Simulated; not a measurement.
**BeBr3: a trial structure relaxed**

Aim: relax a trial structure of BeBr3 and see where it ends.

Method: DFT PBE, scalar-relativistic, plane waves, PAW.

## Step 1: The starting structure

Symmetry: P6/mmm, No. 191, hexagonal system. Conventional cell: a = 4.901 Å, b = 4.901 Å, c = 5.233 Å, α = 90.00°, β = 90.00°, γ = 120.00°. Around Be (site symmetry 6/mmm) lie 8 Br at 2.62 to 2.83 Å. Around Br (site symmetry 6/mmm) lie 2 Be at 2.62 Å. Br (site symmetry -6m2) is surrounded by 3 Br at 2.83 Å and 3 Be at 2.83 Å.

Coordinates:

```cif
data_structure
_symmetry_space_group_name_H-M 'P 1'
_symmetry_Int_Tables_number 1
_cell_length_a 4.9007
_cell_length_b 4.9007
_cell_length_c 5.2332
_cell_angle_alpha 90.000
_cell_angle_beta 90.000
_cell_angle_gamma 120.000
_cell_volume 108.84
loop_
_atom_site_label
_atom_site_type_symbol
_atom_site_fract_x
_atom_site_fract_y
_atom_site_fract_z
_atom_site_occupancy
Be1 Be 0.00000 0.00000 0.00000 1
Br1 Br 0.00000 0.00000 0.50000 1
Br2 Br 0.33333 0.66667 0.00000 1
Br3 Br 0.66667 0.33333 0.00000 1
```

The cell is invented: species swapped into a database cell of Li3N (P6/mmm, No. 191), with Br on the Li sites and Be on the N sites. Lengths come from tabulated atomic sizes and are only a guess.

## Step 2: A first look at the guess

Input file input.yaml:

```yaml
crystal:
  lattice:
    - [4.90066344, 0.0, 0.0]
    - [-2.45033172, 4.24409903, 0.0]
    - [0.0, 0.0, 5.23316153]
  atoms:
    - { symbol: Be, position: [0.0, 0.0, 0.0] }
    - { symbol: Br, position: [0.0, 0.0, 0.5] }
    - { symbol: Br, position: [0.33333333, 0.66666667, 0.0] }
    - { symbol: Br, position: [0.66666667, 0.33333333, 0.0] }
basis:
  ecutwfc: 420
kpoints:
  mp_grid: { grid: [6, 6, 4] }
hamiltonian:
  xc: pbe
scf:
  occupations: { method: gaussian, width: 0.1 }
  lower_state_search: "off"
output:
  forces: true
  stress: true
  eigenvalues: true
```

Run with:

```bash
$ dft run input.yaml --threads 1 --pin off --max-ram 2560MiB --backend cpu --events-out ev --progress --plain --runs-dir out
```

Log:

```text
[... 31 lines left out ...]
SCF 1 converged in 6 iterations: F = -8441.930367 eV  dr2 = 5.75e-9
SCF converged after 6 iterations
Free energy (F): -8441.930367 eV
Harris-Foulkes:  -8441.930367 eV  (|F-HF|=4.82e-10)
Internal energy: -8441.925346 eV  (E = F + TS)
E sigma→0 (E₀):  -8441.927856 eV
Entropy (-TS):   -0.005021 eV (-1.255 meV/atom)
Fermi energy:    2.422772 eV
--- Per-component energies (eV) ---
  E_band       = -68.424950
  E_kinetic    = 410.273627
  E_local      = -706.589082  (includes V_loc(G=0)·N_el)
  E_nonlocal   = 214.337700
  E_hartree    = 187.029560
  E_xc         = -807.121285
  E_vxc        = -323.888929  (∫ρ·V_xc dr)
  E_paw        = -6799.747096  (= ΣΔE_a)
  E_vpaw       = -36.616592  (= ΣTr[D̂ρ^β])
  E_aug_tail   = -0.000000  (compensation charges beyond the density's cutoff)
  E_ewald      = -940.108768
  E_smearing   = -0.005021  (= −TS)
  E_closure    = 0.000000  (closes the sum)
  Σ components = -8441.930367   (vs F -8441.930367, Δ=0.00e0)
--- Forces (eV/Å), atoms counted from 1 ---
  atom   1  Be     0.00000000    -0.00000000     0.00000000
  atom   2  Br     0.00000000    -0.00000000     0.00000000
  atom   3  Br    -0.00000000    -0.00000000     0.00000000
  atom   4  Br    -0.00000000     0.00000000     0.00000000
  max |Σ_I F_I| component: 1.11e-16 eV/Å
--- Stress (GPa, compression-positive) ---
        0.493398      -0.000000       0.000000
       -0.000000       0.493398       0.000000
        0.000000       0.000000      -7.840226
  P = ⅓ Tr σ = -2.2845 GPa (-22.845 kbar)
--- Band table (eV; the first three rows and the last of 21) ---
  k-point 0: bands = ["-13.4085", "-10.8198", "-10.6711", "-1.9968", "-1.9968", "-1.5353", "0.0420", "0.0420", "0.9898", "1.8424", "2.3008", "2.3008", "2.8052", "8.2121", "8.8241", "8.8241"]
  k-point 1: bands = ["-13.3914", "-10.8181", "-10.7067", "-1.9901", "-1.9901", "-1.3405", "0.1812", "0.1812", "0.2292", "1.7973", "2.0474", "2.0474", "3.9330", "8.6139", "8.6139", "9.0297"]
  k-point 2: bands = ["-13.3738", "-10.8164", "-10.7426", "-1.9833", "-1.9833", "-0.8229", "-0.6410", "0.3627", "0.3627", "1.7531", "1.7570", "1.7570", "5.6153", "6.9549", "8.4770", "8.4770"]
  k-point 20: bands = ["-12.2747", "-12.2747", "-10.7012", "-3.8594", "-0.3375", "-0.3375", "-0.0699", "-0.0699", "0.2184", "2.1353", "2.1353", "3.3630", "6.0009", "6.0507", "7.7976", "7.7976"]
```

Wall time 1.1 s (1 thread of Intel Xeon 6975P-C (Granite Rapids), shared host); peak memory 0.39 GiB.

Read-out: pressure -2.3 GPa, largest force 0.00 eV/Å, gap on this mesh none (metal). The coarse relaxation is skipped.

## Step 3: Final relaxation

input.yaml, as its differences from that of step 2:

```diff
@@ -13,3 +13,3 @@
 kpoints:
-  mp_grid: { grid: [6, 6, 4] }
+  mp_grid: { grid: [12, 12, 10] }
 hamiltonian:
@@ -18,3 +18,2 @@
   occupations: { method: gaussian, width: 0.1 }
-  lower_state_search: "off"
 output:
@@ -23 +22,6 @@
   eigenvalues: true
+relax:
+  adjacent_minimum: "off"
+  f_tol: 0.01
+  max_steps: 80
+  cell: { stress_tol: 0.05 }
```

Run with:

```bash
$ dft run input.yaml --threads 1 --pin off --max-ram 2560MiB --backend cpu --events-out ev --progress --plain --runs-dir out
```

Log:

```text
Warning: RAYON_NUM_THREADS=1 ignored (pool sized by the plan → 1); use --threads N
Engine: dft, x86_64-unknown-linux-gnu
Pseudopotentials: kind: paw
Pseudopotential: Be, paw, valence charge 2, recommended cutoff 420 eV (normal), Be.paw
Pseudopotential: Br, paw, valence charge 7, recommended cutoff 420 eV (normal), Br.paw
Functional definition: PBE
  parameter kappa = 0.804
  parameter beta = 0.06672455060314922
  exchange = pbe_x(kappa = kappa, mu = beta*pi^2/3)
  correlation = pbe_c(beta = beta)
Crystal: 4 atoms, lattice volume = 108.844 Å³
Basis set: ecut = 420 eV, 2123 PW (Γ), exchange–correlation on 72×72×72 points (8 copies of the dense FFT grid, shifted against one another)
Bands: 16, of which v1, the nominal top of the filled ones, is band 12 counted from 1 (11 counted from 0)
Symmetry: 24 space group operations
Space group: P6/mmm (ITA 191), of the structure as read, at distance tolerance 4.8e-5 Å
k-points: 114 of 1440
Non-local potential: Be, projectors of the file, l = 0: 2, l = 1: 2, l = 2: 1
Non-local potential: Br, projectors of the file, l = 0: 2, l = 1: 2, l = 2: 2
PAW form: soft (Blöchl's): semilocal exchange-correlation on the pseudo side does not see the compensation charge
PAW one-centre angular grid: Be, 110 points (default); XC on 64 Gauss nodes
PAW one-centre angular grid: Br, 110 points (default); XC on 64 Gauss nodes
Initial density: superposition of atomic densities (neutral atoms: chi_scale 0, normalization atom), corrected by the library's trained network
Initial wavefunctions: pseudopotential atomic-orbital guess
Functional: x = pbe(κ = 0.804, μ = 0.2195149727645171), c = pbe(β = 0.06672455060314922)
SCF iter   1: F=—  HF=-8441.911470 eV  |F-HF|=—  |Δ(HF+E_count)|=         —  Δρ=2.51e-3  dr2=1.63e-2  ethr=1.77e-3  ⟨swp⟩=8.0  Hψ=12011  notcnv=0
preconditioner: auto → LDOS  [metal: Δε(μ)=0.012 eV  Ē_g=9.606 eV  σ=0.100 eV  W_gap=0.07  n_scr=20 (ndim 8)  ℏωp=17.1 eV  f_vac=0.053  D(μ)=1.89/eV (n_scr^D=8)  β→1.0]
SCF iter   2: F=—  HF=-8441.908027 eV  |F-HF|=—  |Δ(HF+E_count)|=   3.44e-3  Δρ=1.15e-3  dr2=2.75e-3  ethr=7.08e-5  ⟨swp⟩=2.1  Hψ=3885  notcnv=0
SCF iter   3: F=—  HF=-8441.907474 eV  |F-HF|=—  |Δ(HF+E_count)|=   5.53e-4  Δρ=2.79e-4  dr2=1.50e-4  ethr=1.20e-5  ⟨swp⟩=2.0  Hψ=2892  notcnv=0
SCF iter   4: F=—  HF=-8441.907439 eV  |F-HF|=—  |Δ(HF+E_count)|=   3.45e-5  Δρ=4.20e-5  dr2=3.30e-6  ethr=6.54e-7  ⟨swp⟩=2.0  Hψ=2889  notcnv=0
SCF iter   5: F=—  HF=-8441.907456 eV  |F-HF|=—  |Δ(HF+E_count)|=   1.63e-5  Δρ=9.98e-6  dr2=9.74e-8  ethr=1.43e-8  ⟨swp⟩=2.3  Hψ=3133  notcnv=0
SCF iter   6: F=-8441.907456 eV  HF=-8441.907456 eV  |F-HF|=7.28e-12  |Δ(HF+E_count)|=   1.25e-8  Δρ=2.10e-6  dr2=5.08e-9  ethr=4.23e-10  ⟨swp⟩=5.2  Hψ=10635  notcnv=0
SCF 1 converged in 6 iterations: F = -8441.907456 eV  dr2 = 5.08e-9
relax step   1: F+E_penalty+E_count = -8441.90745574 eV  Δ(F+E_penalty+E_count) = +0.000e0 eV  max|allowed force component| = 4.811e-16 eV/Å  Δτ_max = 0.0000 Å  P = -2.193 GPa  Ω = 108.844 Å³  (6 SCF iters, dr2 threshold 1.00e-7 eV, accepted)
Crystal: 4 atoms, lattice volume = 104.319 Å³
Basis set: ecut = 420 eV, 2039 PW (Γ), exchange–correlation on 72×72×72 points (8 copies of the dense FFT grid, shifted against one another)
Initial density: handed on by an earlier stage of this run
Initial wavefunctions: those handed on with the density
iter 1 solved again at ethr=2.28e-5 eV; its pass at ethr=3.10e-3 eV (dr2=5.24e-3 eV) is discarded
SCF iter   1: F=—  HF=-8442.154118 eV  |F-HF|=—  |Δ(HF+E_count)|=         —  Δρ=1.82e-3  dr2=5.25e-3  ethr=2.28e-5  ⟨swp⟩=2.4  Hψ=14829  notcnv=0
preconditioner: auto → LDOS  [metal: Δε(μ)=0.002 eV  Ē_g=9.828 eV  σ=0.100 eV  W_gap=0.01  n_scr=20 (ndim 8)  ℏωp=17.4 eV  f_vac=0.038  D(μ)=1.90/eV (n_scr^D=8)  β→1.0]
SCF iter   2: F=—  HF=-8442.153204 eV  |F-HF|=—  |Δ(HF+E_count)|=   9.14e-4  Δρ=5.21e-4  dr2=5.80e-4  ethr=2.28e-5  ⟨swp⟩=2.0  Hψ=2904  notcnv=0
SCF iter   3: F=—  HF=-8442.153015 eV  |F-HF|=—  |Δ(HF+E_count)|=   1.89e-4  Δρ=1.30e-4  dr2=2.20e-5  ethr=2.52e-6  ⟨swp⟩=2.4  Hψ=2823  notcnv=0
SCF iter   4: F=—  HF=-8442.152968 eV  |F-HF|=—  |Δ(HF+E_count)|=   4.67e-5  Δρ=2.56e-5  dr2=8.50e-7  ethr=9.57e-8  ⟨swp⟩=2.1  Hψ=2894  notcnv=0
SCF iter   5: F=-8442.152968 eV  HF=-8442.152968 eV  |F-HF|=1.45e-8  |Δ(HF+E_count)|=   9.79e-8  Δρ=5.35e-6  dr2=4.45e-8  ethr=1.74e-9  ⟨swp⟩=7.3  Hψ=10285  notcnv=0
SCF 2 converged in 5 iterations: F = -8442.152968 eV  dr2 = 4.45e-8
relax step   2: F+E_penalty+E_count = -8442.15296810 eV  Δ(F+E_penalty+E_count) = -2.455e-1 eV  max|allowed force component| = 2.914e-16 eV/Å  Δτ_max = 0.0000 Å  P = -1.382 GPa  Ω = 104.319 Å³  energy of the carried Pulay correction = +3.436e-4 eV  (5 SCF iters, dr2 threshold 4.00e-7 eV, accepted)
Crystal: 4 atoms, lattice volume = 101.107 Å³
Basis set: ecut = 420 eV, 1965 PW (Γ), exchange–correlation on 72×72×72 points (8 copies of the dense FFT grid, shifted against one another)
iter 1 solved again at ethr=4.75e-5 eV; its pass at ethr=3.10e-3 eV (dr2=1.09e-2 eV) is discarded
SCF iter   1: F=—  HF=-8442.359239 eV  |F-HF|=—  |Δ(HF+E_count)|=         —  Δρ=2.58e-3  dr2=1.09e-2  ethr=4.75e-5  ⟨swp⟩=2.2  Hψ=14715  notcnv=0
preconditioner: auto → LDOS  [metal: Δε(μ)=0.024 eV  Ē_g=10.000 eV  σ=0.100 eV  W_gap=0.13  n_scr=20 (ndim 8)  ℏωp=17.7 eV  f_vac=0.027  D(μ)=2.01/eV (n_scr^D=8)  β→1.0]
SCF iter   2: F=—  HF=-8442.356717 eV  |F-HF|=—  |Δ(HF+E_count)|=   2.52e-3  Δρ=6.93e-4  dr2=8.74e-4  ethr=4.75e-5  ⟨swp⟩=2.0  Hψ=2940  notcnv=0
SCF iter   3: F=—  HF=-8442.356453 eV  |F-HF|=—  |Δ(HF+E_count)|=   2.64e-4  Δρ=2.03e-4  dr2=6.11e-5  ethr=3.80e-6  ⟨swp⟩=2.4  Hψ=2973  notcnv=0
SCF iter   4: F=—  HF=-8442.356424 eV  |F-HF|=—  |Δ(HF+E_count)|=   2.92e-5  Δρ=3.77e-5  dr2=1.74e-6  ethr=2.66e-7  ⟨swp⟩=2.4  Hψ=2983  notcnv=0
SCF iter   5: F=-8442.356424 eV  HF=-8442.356424 eV  |F-HF|=6.28e-8  |Δ(HF+E_count)|=   2.45e-7  Δρ=8.93e-6  dr2=1.19e-7  ethr=1.74e-9  ⟨swp⟩=7.7  Hψ=10761  notcnv=0
SCF 3 converged in 5 iterations: F = -8442.356424 eV  dr2 = 1.19e-7
relax step   3: F+E_penalty+E_count = -8442.35642383 eV  Δ(F+E_penalty+E_count) = -2.035e-1 eV  max|allowed force component| = 5.875e-16 eV/Å  Δτ_max = 0.0000 Å  P = -0.580 GPa  Ω = 101.107 Å³  energy of the carried Pulay correction = +6.024e-4 eV  (5 SCF iters, dr2 threshold 4.00e-7 eV, accepted)
Crystal: 4 atoms, lattice volume = 99.965 Å³
Basis set: ecut = 420 eV, 1977 PW (Γ), exchange–correlation on 72×72×72 points (8 copies of the dense FFT grid, shifted against one another)
iter 1 solved again at ethr=1.08e-4 eV; its pass at ethr=3.10e-3 eV (dr2=2.48e-2 eV) is discarded
SCF iter   1: F=—  HF=-8442.493786 eV  |F-HF|=—  |Δ(HF+E_count)|=         —  Δρ=3.84e-3  dr2=2.48e-2  ethr=1.08e-4  ⟨swp⟩=1.5  Hψ=14131  notcnv=0
preconditioner: auto → LDOS  [metal: Δε(μ)=0.009 eV  Ē_g=10.096 eV  σ=0.100 eV  W_gap=0.05  n_scr=20 (ndim 8)  ℏωp=17.8 eV  f_vac=0.013  D(μ)=2.50/eV (n_scr^D=20)  β→1.0]
SCF iter   2: F=—  HF=-8442.487419 eV  |F-HF|=—  |Δ(HF+E_count)|=   6.37e-3  Δρ=1.00e-3  dr2=2.37e-3  ethr=1.08e-4  ⟨swp⟩=2.4  Hψ=2914  notcnv=0
SCF iter   3: F=—  HF=-8442.486773 eV  |F-HF|=—  |Δ(HF+E_count)|=   6.46e-4  Δρ=3.53e-4  dr2=2.01e-4  ethr=1.03e-5  ⟨swp⟩=2.2  Hψ=2870  notcnv=0
SCF iter   4: F=—  HF=-8442.486746 eV  |F-HF|=—  |Δ(HF+E_count)|=   2.72e-5  Δρ=5.19e-5  dr2=5.05e-6  ethr=8.72e-7  ⟨swp⟩=2.5  Hψ=3089  notcnv=0
SCF iter   5: F=-8442.486745 eV  HF=-8442.486745 eV  |F-HF|=9.97e-9  |Δ(HF+E_count)|=   6.88e-7  Δρ=9.64e-6  dr2=1.02e-7  ethr=1.74e-9  ⟨swp⟩=8.7  Hψ=11421  notcnv=0
SCF 4 converged in 5 iterations: F = -8442.486745 eV  dr2 = 1.02e-7
relax step   4: F+E_penalty+E_count = -8442.48674541 eV  Δ(F+E_penalty+E_count) = -1.303e-1 eV  max|allowed force component| = 1.480e-16 eV/Å  Δτ_max = 0.0000 Å  P = -0.010 GPa  Ω = 99.965 Å³  energy of the carried Pulay correction = +7.108e-4 eV  (5 SCF iters, dr2 threshold 4.00e-7 eV, accepted)
Crystal: 4 atoms, lattice volume = 100.539 Å³
Basis set: ecut = 420 eV, 1941 PW (Γ), exchange–correlation on 72×72×72 points (8 copies of the dense FFT grid, shifted against one another)
iter 1 solved again at ethr=3.80e-5 eV; its pass at ethr=3.10e-3 eV (dr2=8.75e-3 eV) is discarded
SCF iter   1: F=—  HF=-8442.503838 eV  |F-HF|=—  |Δ(HF+E_count)|=         —  Δρ=2.22e-3  dr2=8.98e-3  ethr=3.80e-5  ⟨swp⟩=2.5  Hψ=14258  notcnv=0
preconditioner: auto → LDOS  [metal: Δε(μ)=0.013 eV  Ē_g=10.110 eV  σ=0.100 eV  W_gap=0.08  n_scr=20 (ndim 8)  ℏωp=17.8 eV  f_vac=0.013  D(μ)=2.75/eV (n_scr^D=20)  β→1.0]
SCF iter   2: F=—  HF=-8442.501368 eV  |F-HF|=—  |Δ(HF+E_count)|=   2.47e-3  Δρ=5.73e-4  dr2=7.58e-4  ethr=3.80e-5  ⟨swp⟩=2.5  Hψ=2836  notcnv=0
SCF iter   3: F=—  HF=-8442.501176 eV  |F-HF|=—  |Δ(HF+E_count)|=   1.91e-4  Δρ=2.06e-4  dr2=6.84e-5  ethr=3.30e-6  ⟨swp⟩=2.3  Hψ=2867  notcnv=0
SCF iter   4: F=—  HF=-8442.501196 eV  |F-HF|=—  |Δ(HF+E_count)|=   1.95e-5  Δρ=3.41e-5  dr2=2.12e-6  ethr=2.97e-7  ⟨swp⟩=2.6  Hψ=3279  notcnv=0
SCF iter   5: F=-8442.501196 eV  HF=-8442.501196 eV  |F-HF|=7.81e-9  |Δ(HF+E_count)|=   3.16e-7  Δρ=5.58e-6  dr2=3.40e-8  ethr=1.74e-9  ⟨swp⟩=7.4  Hψ=10455  notcnv=0
SCF 5 converged in 5 iterations: F = -8442.501196 eV  dr2 = 3.40e-8
relax step   5: F+E_penalty+E_count = -8442.50119556 eV  Δ(F+E_penalty+E_count) = -1.445e-2 eV  max|allowed force component| = 2.961e-16 eV/Å  Δτ_max = 0.0000 Å  P = +0.083 GPa  Ω = 100.539 Å³  energy of the carried Pulay correction = +6.775e-4 eV  (5 SCF iters, dr2 threshold 4.00e-7 eV, accepted)
Crystal: 4 atoms, lattice volume = 100.730 Å³
iter 1 solved again at ethr=4.99e-7 eV; its pass at ethr=3.10e-3 eV (dr2=1.15e-4 eV) is discarded
SCF iter   1: F=—  HF=-8442.501516 eV  |F-HF|=—  |Δ(HF+E_count)|=         —  Δρ=2.85e-4  dr2=1.16e-4  ethr=4.99e-7  ⟨swp⟩=3.0  Hψ=13150  notcnv=0
preconditioner: auto → LDOS  [metal: Δε(μ)=0.012 eV  Ē_g=10.103 eV  σ=0.100 eV  W_gap=0.07  n_scr=20 (ndim 8)  ℏωp=17.7 eV  f_vac=0.013  D(μ)=2.56/eV (n_scr^D=20)  β→1.0]
SCF iter   2: F=—  HF=-8442.501517 eV  |F-HF|=—  |Δ(HF+E_count)|=   1.34e-6  Δρ=8.94e-5  dr2=1.68e-5  ethr=4.99e-7  ⟨swp⟩=2.1  Hψ=2984  notcnv=0
SCF iter   3: F=—  HF=-8442.501511 eV  |F-HF|=—  |Δ(HF+E_count)|=   5.77e-6  Δρ=2.34e-5  dr2=7.66e-7  ethr=7.30e-8  ⟨swp⟩=2.7  Hψ=3033  notcnv=0
SCF iter   4: F=-8442.501511 eV  HF=-8442.501511 eV  |F-HF|=1.99e-8  |Δ(HF+E_count)|=   6.32e-8  Δρ=5.71e-6  dr2=4.14e-8  ethr=8.78e-10  ⟨swp⟩=7.1  Hψ=9998  notcnv=0
SCF 6 converged in 4 iterations: F = -8442.501511 eV  dr2 = 4.14e-8
relax step   6: F+E_penalty+E_count = -8442.50151138 eV  Δ(F+E_penalty+E_count) = -3.158e-4 eV  max|allowed force component| = 1.480e-16 eV/Å  Δτ_max = 0.0000 Å  P = -0.032 GPa  Ω = 100.730 Å³  energy of the carried Pulay correction = +6.618e-4 eV  (4 SCF iters, dr2 threshold 2.02e-7 eV, accepted)
Basis set: ecut = 420 eV, 1977 PW (Γ), exchange–correlation on 72×72×60 points (8 copies of the dense FFT grid, shifted against one another)
Initial wavefunctions: pseudopotential atomic-orbital guess (no wavefunctions were taken with the density)
iter 1 solved again at ethr=2.59e-6 eV; its pass at ethr=3.10e-3 eV (dr2=5.96e-4 eV) is discarded
SCF iter   1: F=—  HF=-8442.501182 eV  |F-HF|=—  |Δ(HF+E_count)|=         —  Δρ=7.39e-5  dr2=5.57e-7  ethr=2.59e-6  ⟨swp⟩=3.2  Hψ=16841  notcnv=0
eigensolver tolerance schedule: the retry pair's looser diagonalisation over-reported the residual by 1069.43 of it (diagonalisation noise at 8.46 of the residual, at the tolerance the schedule requests for it); recorded, not acted on — ethr = c·dr2/N_el stays at c = 1.0e-1
preconditioner: auto → LDOS  [metal: Δε(μ)=0.011 eV  Ē_g=10.100 eV  σ=0.100 eV  W_gap=0.06  n_scr=20 (ndim 8)  ℏωp=17.7 eV  f_vac=0.014  D(μ)=2.57/eV (n_scr^D=20)  β→1.0]
SCF iter   2: F=—  HF=-8442.501171 eV  |F-HF|=—  |Δ(HF+E_count)|=   1.11e-5  Δρ=6.16e-6  dr2=4.37e-8  ethr=2.42e-9  ⟨swp⟩=3.2  Hψ=4019  notcnv=0
SCF iter   3: F=—  HF=-8442.501171 eV  |F-HF|=—  |Δ(HF+E_count)|=   2.79e-9  Δρ=1.55e-6  dr2=3.65e-9  ethr=1.90e-10  ⟨swp⟩=2.3  Hψ=2940  notcnv=0
SCF iter   4: F=—  HF=-8442.501171 eV  |F-HF|=—  |Δ(HF+E_count)|=  6.44e-10  Δρ=2.58e-7  dr2=6.63e-11  ethr=1.59e-11  ⟨swp⟩=2.6  Hψ=3095  notcnv=0
SCF iter   5: F=-8442.501171 eV  HF=-8442.501171 eV  |F-HF|=1.82e-12  |Δ(HF+E_count)|=  3.64e-12  Δρ=6.56e-8  dr2=5.01e-12  ethr=1.00e-12  ⟨swp⟩=6.4  Hψ=8730  notcnv=0
SCF 7 converged in 5 iterations: F = -8442.501171 eV  dr2 = 5.01e-12
relax step   7: F+E_penalty+E_count = -8442.50117118 eV  Δ(F+E_penalty+E_count) = +3.402e-4 eV  max|allowed force component| = 1.758e-16 eV/Å  Δτ_max = 0.0000 Å  P = -0.033 GPa  Ω = 100.730 Å³  stress off target by 3.85e-2 GPa  SCF on the basis re-selected at this cell (its energy is not comparable with the rows above)  (5 SCF iters)
basis re-selected at this cell: Δ(F+E_penalty+E_count) = +3.402e-4 eV, ΔP = -0.001 GPa vs the last step (what re-selecting the basis moved, of the pressure what is left beyond the Pulay correction that the steps carried, after the strain that the cell walked since its last selection, with what the two solves' SCF thresholds leave and, on support functions, any second-order correction that the steps lacked; it is no measure of the basis error at this ecutwfc). The dense FFT grid was sized anew with the basis: this SCF ran on 36×36×30 points, the steps before it on 36×36×36, so part of this shift can come from that change (see relax.cell in the input reference). This SCF's stress stands 3.85e-2 GPa from its target on what of the cell is left free (relax.cell.stress_tol is 5.00e-2 GPa) and its largest allowed force component is 1.76e-16 eV/Å (relax.f_tol is 1.00e-2 eV/Å): within both
SCF converged after 5 iterations
Free energy (F): -8442.501171 eV
Harris-Foulkes:  -8442.501171 eV  (|F-HF|=1.82e-12)
Internal energy: -8442.488312 eV  (E = F + TS)
E sigma→0 (E₀):  -8442.494742 eV
Entropy (-TS):   -0.012859 eV (-3.215 meV/atom)
Fermi energy:    3.366405 eV
--- Per-component energies (eV) ---
  E_band       = -53.263987
  E_kinetic    = 414.093992
  E_local      = -633.981000  (includes V_loc(G=0)·N_el)
  E_nonlocal   = 214.763873
  E_hartree    = 157.148285
  E_xc         = -808.830439
  E_vxc        = -325.987937  (∫ρ·V_xc dr)
  E_paw        = -6799.605094  (= ΣΔE_a)
  E_vpaw       = -36.449476  (= ΣTr[D̂ρ^β])
  E_aug_tail   = -0.000001  (compensation charges beyond the density's cutoff)
  E_ewald      = -986.077928
  E_smearing   = -0.012859  (= −TS)
  E_closure    = 0.000000  (closes the sum)
  Σ components = -8442.501171   (vs F -8442.501171, Δ=0.00e0)
--- Forces (eV/Å), atoms counted from 1 ---
  atom   1  Be    -0.00000000    -0.00000000     0.00000000
  atom   2  Br    -0.00000000    -0.00000000     0.00000000
  atom   3  Br     0.00000000     0.00000000     0.00000000
  atom   4  Br     0.00000000    -0.00000000     0.00000000
  max |Σ_I F_I| component: 3.70e-17 eV/Å
--- Stress (GPa, compression-positive) ---
       -0.030439      -0.000000       0.000000
       -0.000000      -0.030439       0.000000
        0.000000       0.000000      -0.038481
  P = ⅓ Tr σ = -0.0331 GPa (-0.331 kbar)
--- Band table (eV; the first three rows and the last of 114) ---
  k-point 0: bands = ["-12.0889", "-11.0301", "-9.8135", "-1.8929", "-0.3518", "-0.3518", "0.0484", "0.0484", "1.6558", "2.9592", "3.2116", "3.2116", "4.3061", "9.0028", "9.4574", "9.4574"]
  k-point 1: bands = ["-12.0644", "-11.0567", "-9.8102", "-1.9248", "-0.3427", "-0.3427", "0.1072", "0.1072", "1.5300", "2.9082", "3.1145", "3.1145", "4.5405", "9.2279", "9.2279", "9.2548"]
  k-point 2: bands = ["-11.9929", "-11.1338", "-9.8013", "-2.0007", "-0.3186", "-0.3186", "0.2811", "0.2811", "1.2353", "2.7790", "2.8387", "2.8387", "5.1888", "8.8176", "8.8176", "9.9362"]
  k-point 113: bands = ["-11.5063", "-10.7841", "-10.7841", "-3.2292", "0.2292", "0.2292", "0.2646", "0.9308", "0.9308", "2.4784", "2.4784", "3.9987", "7.7287", "7.7287", "8.6016", "9.0773"]
--- Relaxed structure (6 steps of the walk, 6 accepted, 1 SCFs on fresh bases) ---
  F+E_penalty+E_count = -8442.50117118 eV   max|allowed force component| = 1.758e-16 eV/Å   (the final SCF, on the basis selected at the relaxed cell)
  cell:  # Å, volume = 100.7295 Å³
    - [5.164492554627986, 0.0, 0.0]
    - [-2.582246277313993, 4.472581749963429, 0.0]
    - [0.0, 0.0, 4.360847335774238]
  atoms:
    - { symbol: Be, position: [2.0925726766143974e-34, -6.617771673665109e-35, 0.0] }
    - { symbol: Br, position: [5.989445363629661e-35, 1.890791906761432e-36, 0.5] }
    - { symbol: Br, position: [0.3333333333333333, 0.6666666666666666, 0.0] }
    - { symbol: Br, position: [0.6666666666666666, 0.3333333333333333, 0.0] }
```

Wall time 37 s (1 thread of Intel Xeon 6975P-C (Granite Rapids), shared host); peak memory 0.53 GiB.

Step by step:

```
step  E - E(step 1) (eV/cell)  largest force component (eV/Å)  pressure (GPa)  volume (Å³)
   1                   0.0000                          0.0000           -2.19       108.84
   2                  -0.2455                          0.0000           -1.38       104.32
   3                  -0.4490                          0.0000           -0.58       101.11
   4                  -0.5793                          0.0000           -0.01        99.96
   5                  -0.5937                          0.0000            0.08       100.54
   6                  -0.5941                          0.0000           -0.03       100.73
   7                  -0.5937                          0.0000           -0.03       100.73
```

Step 1 is the start. Step 7 repeats the geometry before it on a plane-wave basis chosen anew for that cell, so its energy need not be comparable with the rows above.

|  | before | after | change |
| --- | --- | --- | --- |
| a (Å) | 4.901 | 5.164 | +5.4 % |
| b (Å) | 4.901 | 5.164 | +5.4 % |
| c (Å) | 5.233 | 4.361 | -16.7 % |
| volume (Å³/atom) | 27.21 | 25.18 | -7.5 % |
| shortest distance (Å) | 2.617 | 2.180 | -16.7 % |
| space group (0.01 Å) | P6/mmm | P6/mmm | same |

The run keeps the 24 symmetry operations of the start, so it could not have lowered the symmetry.

(Part 1 of 2 ends here.)
